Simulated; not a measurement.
**GaPO4 (gallium phosphate): the structure under pressure**

The task, for GaPO4 (gallium phosphate): follow the structure under pressure.

Program: an electronic-structure code. Level of theory: DFT PBEsol, scalar-relativistic, plane waves, PAW. These are calculated values, not measurements.

## 1. The starting structure

Symmetry: P3_121, No. 152, trigonal system. Conventional cell: a = 4.899 Å, b = 4.899 Å, c = 11.034 Å, α = 90.00°, β = 90.00°, γ = 120.00°. Ga (site symmetry 2) has 4 O at 1.81 to 1.82 Å as nearest neighbours. P (site symmetry 2) is surrounded by 4 O at 1.52 to 1.53 Å. O (site symmetry 1) has 1 P at 1.53 Å and 1 Ga at 1.81 Å as nearest neighbours. O (site symmetry 1) has 1 P at 1.52 Å and 1 Ga at 1.82 Å as nearest neighbours.

Coordinates:

```cif
data_structure
_symmetry_space_group_name_H-M 'P3_121'
_symmetry_Int_Tables_number 152
_cell_length_a 4.8990
_cell_length_b 4.8990
_cell_length_c 11.0340
_cell_angle_alpha 90.000
_cell_angle_beta 90.000
_cell_angle_gamma 120.000
_cell_volume 229.34
loop_
_atom_site_label
_atom_site_type_symbol
_atom_site_symmetry_multiplicity
_atom_site_Wyckoff_symbol
_atom_site_fract_x
_atom_site_fract_y
_atom_site_fract_z
_atom_site_occupancy
Ga1 Ga 3 a 0.45650 0.00000 0.33333 1
P1 P 3 b 0.45580 0.00000 0.83333 1
O1 O 6 c 0.40690 0.31690 0.39280 1
O2 O 6 c 0.40870 0.27140 0.87230 1
```

The structure rests on an entry of the Crystallography Open Database; cell or positions may have been set otherwise for this series.

## 2. Relaxing cell and atoms: GaPO4 (gallium phosphate), no spin

Contents of input.yaml:

```yaml
crystal:
  lattice:
    - [4.899, 0.0, 0.0]
    - [-2.4495, 4.2426584531, 0.0]
    - [0.0, 0.0, 11.034]
  atoms:
    - { symbol: Ga, position: [0.4565, 0.0, 0.3333333333] }
    - { symbol: Ga, position: [0.0, 0.4565, 0.6666666667] }
    - { symbol: Ga, position: [0.5435, 0.5435, 0.0] }
    - { symbol: P, position: [0.4558, 0.0, 0.8333333333] }
    - { symbol: P, position: [0.0, 0.4558, 0.1666666667] }
    - { symbol: P, position: [0.5442, 0.5442, 0.5] }
    - { symbol: O, position: [0.4069, 0.3169, 0.3928] }
    - { symbol: O, position: [0.6831, 0.09, 0.7261333333] }
    - { symbol: O, position: [0.91, 0.5931, 0.0594666667] }
    - { symbol: O, position: [0.3169, 0.4069, 0.6072] }
    - { symbol: O, position: [0.09, 0.6831, 0.2738666667] }
    - { symbol: O, position: [0.5931, 0.91, 0.9405333333] }
    - { symbol: O, position: [0.4087, 0.2714, 0.8723] }
    - { symbol: O, position: [0.7286, 0.1373, 0.2056333333] }
    - { symbol: O, position: [0.8627, 0.5913, 0.5389666667] }
    - { symbol: O, position: [0.2714, 0.4087, 0.1277] }
    - { symbol: O, position: [0.1373, 0.7286, 0.7943666667] }
    - { symbol: O, position: [0.5913, 0.8627, 0.4610333333] }
scf:
  occupations: { method: fixed }
output:
  forces: true
  stress: true
  eigenvalues: true
  write_density: true
  write_potential: true
  elf: true
  volumetric_format: npy
hamiltonian:
  xc: pbesol
kpoints:
  mp_grid: { grid: [4, 4, 2] }
basis:
  ecutwfc: 600
relax:
  f_tol: 0.004
  max_steps: 80
  cell: { stress_tol: 0.05 }
```

Command:

```
dft run input.yaml --threads 8 --pin off --max-ram 16384MiB --backend cpu --events-out ev --progress --plain --runs-dir out
```

Standard output:

```text
Warning: RAYON_NUM_THREADS=8 ignored (pool sized by the plan → 8); use --threads N
Engine: dft, aarch64-unknown-linux-gnu
Pseudopotentials: kind: paw
Pseudopotential: Ga, paw, valence charge 13, recommended cutoff 420 eV (normal), Ga.paw
Pseudopotential: P, paw, valence charge 5, recommended cutoff 420 eV (normal), P.paw
Pseudopotential: O, paw, valence charge 6, recommended cutoff 420 eV (normal), O.paw
Functional definition: PBEsol
  exchange = pbesol_x
  correlation = pbesol_c
Crystal: 18 atoms, lattice volume = 229.339 Å³
Basis set: ecut = 600 eV, 7593 PW (Γ), exchange–correlation on 80×80×180 points (8 copies of the dense FFT grid, shifted against one another)
Bands: 81, of which v1, the nominal top of the filled ones, is band 63 counted from 1 (62 counted from 0)
Symmetry: 6 space group operations
Space group: P3121 (ITA 152), of the structure as read, at distance tolerance 6.1e-5 Å
k-points: 8 of 32 (time reversal used)
Non-local potential: Ga, projectors of the file, l = 0: 2, l = 1: 2, l = 2: 3, l = 3: 1
Non-local potential: P, projectors of the file, l = 0: 2, l = 1: 2, l = 2: 2
Non-local potential: O, projectors of the file, l = 0: 2, l = 1: 2, l = 2: 1
PAW form: soft (Blöchl's): semilocal exchange-correlation on the pseudo side does not see the compensation charge
PAW frozen core: Ga, regenerated for the run's functional, and the local potential with it (the file was generated under x = pbe(κ = 0.804, μ = 0.2195149727645171), c = pbe(β = 0.06672455060314922))
PAW frozen core: P, regenerated for the run's functional, and the local potential with it (the file was generated under x = pbe(κ = 0.804, μ = 0.2195149727645171), c = pbe(β = 0.06672455060314922))
PAW frozen core: O, regenerated for the run's functional, and the local potential with it (the file was generated under x = pbe(κ = 0.804, μ = 0.2195149727645171), c = pbe(β = 0.06672455060314922))
PAW one-centre angular grid: Ga, 590 points (default); XC on 64 Gauss nodes
PAW one-centre angular grid: P, 110 points (default); XC on 64 Gauss nodes
PAW one-centre angular grid: O, 110 points (default); XC on 64 Gauss nodes
Initial density: superposition of atomic densities (neutral atoms: chi_scale 0, normalization atom), corrected by the library's trained network
Initial wavefunctions: pseudopotential atomic-orbital guess
Functional: x = pbesol(κ = 0.804, μ = 0.12345679012345678), c = pbesol(β = 0.046)
SCF iter   1: F=—  HF=-20188.313657 eV  |F-HF|=—  |Δ(HF+E_count)|=         —  Δρ=1.20e-2  dr2=2.47e-1  ethr=1.77e-3  ⟨swp⟩=5.1  Hψ=2667  notcnv=0  defer=120
preconditioner: auto → Resta (q_TF=auto, 2.469 Å⁻¹)  ε∞=3.4  [insulator: Δε(μ)=4.647 eV  Ē_g=17.665 eV  n_scr=50 (ndim 8)  ℏωp=27.5 eV  f_vac=0.151  ε∞_Penn≈3.4]
SCF iter   2: F=—  HF=-20188.243019 eV  |F-HF|=—  |Δ(HF+E_count)|=   7.06e-2  Δρ=1.73e-3  dr2=3.58e-3  ethr=1.96e-4  ⟨swp⟩=2.8  Hψ=1042  notcnv=0  defer=127
SCF iter   3: F=—  HF=-20188.243394 eV  |F-HF|=—  |Δ(HF+E_count)|=   3.75e-4  Δρ=8.57e-4  dr2=1.12e-3  ethr=2.84e-6  ⟨swp⟩=2.5  Hψ=874  notcnv=0  defer=127
SCF iter   4: F=—  HF=-20188.243750 eV  |F-HF|=—  |Δ(HF+E_count)|=   3.56e-4  Δρ=2.24e-4  dr2=8.24e-5  ethr=8.92e-7  ⟨swp⟩=2.6  Hψ=987  notcnv=0  defer=127
SCF iter   5: F=—  HF=-20188.243746 eV  |F-HF|=—  |Δ(HF+E_count)|=   4.12e-6  Δρ=6.14e-5  dr2=8.54e-6  ethr=6.54e-8  ⟨swp⟩=2.0  Hψ=1001  notcnv=0  defer=126
SCF iter   6: F=—  HF=-20188.243755 eV  |F-HF|=—  |Δ(HF+E_count)|=   8.33e-6  Δρ=2.10e-5  dr2=1.01e-6  ethr=6.78e-9  ⟨swp⟩=2.0  Hψ=980  notcnv=0  defer=127
SCF iter   7: F=-20188.243757 eV  HF=-20188.243757 eV  |F-HF|=9.22e-8  |Δ(HF+E_count)|=   2.21e-6  Δρ=5.45e-6  dr2=6.40e-8  ethr=7.94e-11  ⟨swp⟩=23.2  Hψ=7066  notcnv=0
SCF 1 converged in 7 iterations: F = -20188.243757 eV  dr2 = 6.40e-8
relax step   1: F+E_penalty+E_count = -20188.24375696 eV  Δ(F+E_penalty+E_count) = +0.000e0 eV  max|allowed force component| = 8.085e-1 eV/Å  Δτ_max = 0.0000 Å  P = +4.700 GPa  Ω = 229.339 Å³  (7 SCF iters, dr2 threshold 1.00e-7 eV, accepted)
[... from here on, the SCF cycles and remarks between the steps are left out ...]
relax step   2: F+E_penalty+E_count = -20188.31367407 eV  Δ(F+E_penalty+E_count) = -6.992e-2 eV  max|allowed force component| = 4.632e-1 eV/Å  Δτ_max = 0.0048 Å  P = +2.427 GPa  Ω = 232.197 Å³  energy of the carried Pulay correction = -4.561e-4 eV  (6 SCF iters, dr2 threshold 1.80e-6 eV, accepted)
relax step   3: F+E_penalty+E_count = -20188.34379899 eV  Δ(F+E_penalty+E_count) = -3.012e-2 eV  max|allowed force component| = 1.348e-1 eV/Å  Δτ_max = 0.0058 Å  P = +0.095 GPa  Ω = 234.927 Å³  energy of the carried Pulay correction = -8.832e-4 eV  (6 SCF iters, dr2 threshold 1.80e-6 eV, accepted)
relax step   4: F+E_penalty+E_count = -20188.34480463 eV  Δ(F+E_penalty+E_count) = -1.006e-3 eV  max|allowed force component| = 1.366e-1 eV/Å  Δτ_max = 0.0070 Å  P = +0.102 GPa  Ω = 234.346 Å³  energy of the carried Pulay correction = -7.931e-4 eV  (5 SCF iters, dr2 threshold 1.13e-6 eV, accepted)
relax step   5: F+E_penalty+E_count = -20188.34687342 eV  Δ(F+E_penalty+E_count) = -2.069e-3 eV  max|allowed force component| = 7.526e-2 eV/Å  Δτ_max = 0.0066 Å  P = -0.019 GPa  Ω = 233.737 Å³  energy of the carried Pulay correction = -6.981e-4 eV  (5 SCF iters, dr2 threshold 1.17e-6 eV, accepted)
relax step   6: F+E_penalty+E_count = -20188.34788651 eV  Δ(F+E_penalty+E_count) = -1.013e-3 eV  max|allowed force component| = 6.570e-3 eV/Å  Δτ_max = 0.0056 Å  P = +0.004 GPa  Ω = 233.226 Å³  energy of the carried Pulay correction = -6.180e-4 eV  (6 SCF iters, dr2 threshold 3.54e-7 eV, accepted)
relax step   7: F+E_penalty+E_count = -20188.34791369 eV  Δ(F+E_penalty+E_count) = -2.718e-5 eV  max|allowed force component| = 1.257e-3 eV/Å  Δτ_max = 0.0010 Å  P = +0.001 GPa  Ω = 233.128 Å³  energy of the carried Pulay correction = -6.028e-4 eV  (6 SCF iters, dr2 threshold 2.70e-9 eV, accepted)
relax step   8: F+E_penalty+E_count = -20188.34853548 eV  Δ(F+E_penalty+E_count) = -6.218e-4 eV  max|allowed force component| = 1.273e-3 eV/Å  Δτ_max = 0.0000 Å  P = +0.001 GPa  Ω = 233.128 Å³  stress off target by 5.54e-3 GPa  SCF on the basis re-selected at this cell (its energy is not comparable with the rows above)  (4 SCF iters)
basis re-selected at this cell: Δ(F+E_penalty+E_count) = -6.218e-4 eV, ΔP = +0.001 GPa vs the last step (what re-selecting the basis moved, of the pressure what is left beyond the Pulay correction that the steps carried, after the strain that the cell walked since its last selection, with what the two solves' SCF thresholds leave and, on support functions, any second-order correction that the steps lacked; it is no measure of the basis error at this ecutwfc). This SCF's stress stands 5.54e-3 GPa from its target on what of the cell is left free (relax.cell.stress_tol is 5.00e-2 GPa) and its largest allowed force component is 1.27e-3 eV/Å (relax.f_tol is 4.00e-3 eV/Å): within both
SCF converged after 4 iterations
Free energy (F): -20188.348535 eV
Harris-Foulkes:  -20188.348535 eV  (|F-HF|=2.29e-10)
Internal energy: -20188.348535 eV  (E = F + TS)
E sigma→0 (E₀):  -20188.348535 eV
Fermi energy:    3.100900 eV
--- Per-component energies (eV) ---
  E_band       = -642.594514
  E_kinetic    = 2698.481706
  E_local      = -12592.856403  (includes V_loc(G=0)·N_el)
  E_nonlocal   = 1979.798149
  E_hartree    = 5244.987132
  E_xc         = -1259.664558
  E_vxc        = -1474.887506  (∫ρ·V_xc dr)
  E_paw        = -9375.436053  (= ΣΔE_a)
  E_vpaw       = -1743.111932  (= ΣTr[D̂ρ^β])
  E_aug_tail   = 0.007408  (compensation charges beyond the density's cutoff)
  E_ewald      = -6886.816593
  E_core_change = 3.150677  (= ΣΔE_core)
  E_smearing   = -0.000000  (= −TS)
  E_closure    = 0.000000  (closes the sum)
  Σ components = -20188.348535   (vs F -20188.348535, Δ=0.00e0)
--- Forces (eV/Å), atoms counted from 1 ---
  atom   1  Ga     0.00038094    -0.00000000     0.00000000
  atom   2  Ga    -0.00019047     0.00032990     0.00000000
  atom   3  Ga    -0.00019047    -0.00032990     0.00000000
  atom   4  P     -0.00065221     0.00000000    -0.00000000
  atom   5  P      0.00032610    -0.00056483    -0.00000000
  atom   6  P      0.00032610     0.00056483     0.00000000
  atom   7  O     -0.00034111    -0.00009147    -0.00062123
  atom   8  O      0.00024977    -0.00024968    -0.00062123
  atom   9  O      0.00009134     0.00034115    -0.00062123
  atom  10  O      0.00009134    -0.00034115     0.00062123
  atom  11  O     -0.00034111     0.00009147     0.00062123
  atom  12  O      0.00024977     0.00024968     0.00062123
  atom  13  O      0.00011674    -0.00127270    -0.00048220
  atom  14  O      0.00104382     0.00073745    -0.00048220
  atom  15  O     -0.00116056     0.00053525    -0.00048220
  atom  16  O     -0.00116056    -0.00053525     0.00048220
  atom  17  O      0.00011674     0.00127270     0.00048220
  atom  18  O      0.00104382    -0.00073745     0.00048220
  max |Σ_I F_I| component: 1.14e-16 eV/Å
--- Stress (GPa, compression-positive) ---
       -0.000728       0.000000       0.000000
        0.000000      -0.000728       0.000000
        0.000000       0.000000       0.005537
  P = ⅓ Tr σ = 0.0014 GPa (0.014 kbar)
--- Band table (eV; the first three rows and the last of 8) ---
  k-point 0: bands = ["-17.1287", "-16.9287", "-16.9287", "-14.7635", "-14.7635", "-14.5463", "-14.5040", "-14.5040", "-14.4800", "-14.4541", "-14.4541", "-14.4014", "-9.5747", "-9.5747", "-9.4127", "-9.4001", "-9.4001", "-9.3832", "-9.3806", "-9.3806", "-9.3796", "-9.3793", "-9.3793", "-9.3319", "-9.3230", "-9.2829", "-9.2829", "-6.1714", "-5.0585", "-5.0585", "-3.0898", "-3.0898", "-2.4169", "-2.2398", "-2.2398", "-1.9760", "-1.9760", "-1.9412", "-1.6350", "0.2190", "0.2190", "0.3973", "0.3973", "0.5040", "0.7200", "0.7891", "1.1131", "1.1131", "1.4149", "1.4149", "1.6589", "1.8398", "1.9254", "1.9254", "2.0397", "2.1688", "2.1688", "2.1915", "2.6421", "2.6421", "2.9505", "3.0045", "3.0045", "7.6790", "9.3892", "9.3892", "11.5530", "11.5530", "11.9225", "12.3084", "12.3084", "12.5467", "12.5467", "13.3615", "13.6072", "13.9247", "14.0214", "14.0214", "14.1394", "14.1394", "14.4537"]
[... 3 lines left out ...]
--- Relaxed structure (7 steps of the walk, 7 accepted, 1 SCFs on fresh bases) ---
  F+E_penalty+E_count = -20188.34853548 eV   max|allowed force component| = 1.273e-3 eV/Å   (the final SCF, on the basis selected at the relaxed cell)
  cell:  # Å, volume = 233.1283 Å³
    - [4.9227853039173475, 1.5907250240576976e-33, -2.098929361937777e-18]
    - [-2.4613926519586737, 4.263257130569121, 9.473352836659327e-19]
    - [-4.727411018520213e-18, -2.656107679401169e-19, 11.108170644879225]
  atoms:
    - { symbol: Ga, position: [0.45698765429210125, 4.9689856353949935e-21, 0.33333333333333337] }
    - { symbol: Ga, position: [2.841655121725376e-17, 0.4569876542921013, 0.6666666666666667] }
    - { symbol: Ga, position: [0.5430123457078988, 0.5430123457078989, 3.844209025923938e-21] }
    - { symbol: P, position: [0.4573486374488724, 4.9689856353949966e-21, 0.8333333333333333] }
    - { symbol: P, position: [-5.534590733085161e-17, 0.4573486374488723, 0.16666666666666669] }
    - { symbol: P, position: [0.5426513625511278, 0.5426513625511278, 0.5] }
    - { symbol: O, position: [0.40634136625921097, 0.31798302655945776, 0.3916107258108817] }
    - { symbol: O, position: [0.6820169734405424, 0.08835833969975325, 0.7249440591442151] }
    - { symbol: O, position: [0.9116416603002468, 0.5936586337407889, 0.058277392477548345] }
    - { symbol: O, position: [0.3179830265594578, 0.40634136625921097, 0.6083892741891183] }
    - { symbol: O, position: [0.08835833969975321, 0.6820169734405424, 0.27505594085578505] }
    - { symbol: O, position: [0.593658633740789, 0.9116416603002468, 0.9417226075224518] }
    - { symbol: O, position: [0.40865554913741353, 0.27401394084156394, 0.8714594824270595] }
    - { symbol: O, position: [0.7259860591584362, 0.13464160829584954, 0.20479281576039296] }
    - { symbol: O, position: [0.8653583917041505, 0.5913444508625868, 0.5381261490937262] }
    - { symbol: O, position: [0.27401394084156394, 0.4086555491374135, 0.12854051757294038] }
    - { symbol: O, position: [0.13464160829584956, 0.7259860591584362, 0.7952071842396071] }
    - { symbol: O, position: [0.5913444508625867, 0.8653583917041506, 0.46187385090627375] }
```

Run time: 31 s. Hardware: 8 threads of Arm Neoverse V2, shared host; peak memory 1.2 GiB.

The steps of the relaxation:

```csv
step,E - E(step 1) (eV/cell),largest force component (eV/Å),pressure (GPa),volume (Å³)
1,0.0000,0.8085,4.70,229.34
2,-0.0699,0.4632,2.43,232.20
3,-0.1000,0.1348,0.10,234.93
4,-0.1010,0.1366,0.10,234.35
5,-0.1031,0.0753,-0.02,233.74
6,-0.1041,0.0066,0.00,233.23
7,-0.1042,0.0013,0.00,233.13
8,-0.1048,0.0013,0.00,233.13
```

Step 1 is the start. Step 8 repeats the geometry before it on a plane-wave basis chosen anew for that cell, so its energy need not be comparable with the rows above.

|  | before | after | change |
| --- | --- | --- | --- |
| a (Å) | 4.899 | 4.923 | +0.5 % |
| b (Å) | 4.899 | 4.923 | +0.5 % |
| c (Å) | 11.034 | 11.108 | +0.7 % |
| volume (Å³/atom) | 12.74 | 12.95 | +1.7 % |
| shortest distance (Å) | 1.521 | 1.543 | +1.4 % |
| space group (0.01 Å) | P3_121 | P3_121 | same |

The run keeps the 6 symmetry operations of the start, so it could not have lowered the symmetry.

Density in a lattice plane of the grid's cell (edges 4.92 and 11.11 Å, at 0.000 of the third edge), which holds Ga and P.

Ten even steps from ' ' (0.00 e/Å³) to '@' (21.39 e/Å³):
```
            ....    
            ..      
                    
                    
            ....    
            ....    
                    
                    
                    
                    
                    
                    
        ##@@        
        ::==        
                    
                    
                    
                    
                    
                    
```
Columns run along the first of these edges and rows up along the second, over one cell in 10 and 20 even steps from the bottom left corner. Atoms in the plane (fractional): Ga at (0.46, 0.33), P at (0.46, 0.83).

ELF in the same plane.

Values, 12 rows by 6 columns:
```
0.00 0.13 0.27 0.72 0.79 0.64
0.01 0.08 0.21 0.00 0.27 0.03
0.00 0.14 0.27 0.72 0.79 0.65
0.00 0.01 0.02 0.65 0.84 0.36
0.00 0.01 0.00 0.02 0.04 0.01
0.01 0.01 0.02 0.56 0.87 0.55
0.00 0.10 0.13 0.23 0.76 0.54
0.00 0.04 0.11 0.05 0.13 0.02
0.00 0.11 0.13 0.22 0.77 0.55
0.01 0.01 0.02 0.56 0.87 0.55
0.00 0.01 0.00 0.01 0.03 0.01
0.00 0.01 0.02 0.66 0.84 0.36
```
Columns run along the first of these edges and rows up along the second, over one cell in 6 and 12 even steps from the bottom left corner. Atoms in the plane (fractional): Ga at (0.46, 0.33), P at (0.46, 0.83).

Both are smooth fields of the valence electrons: close to the nuclei they are not physical.

Maxima of ELF outside the ion cores: 0.88 beside O, off the lines to its neighbours, 0.6 Å from O; 0.84 on the O–P line, 0.7 Å from O; 0.84 on the P–O line, 0.8 Å from P.

(Part 1 of 4 ends here.)
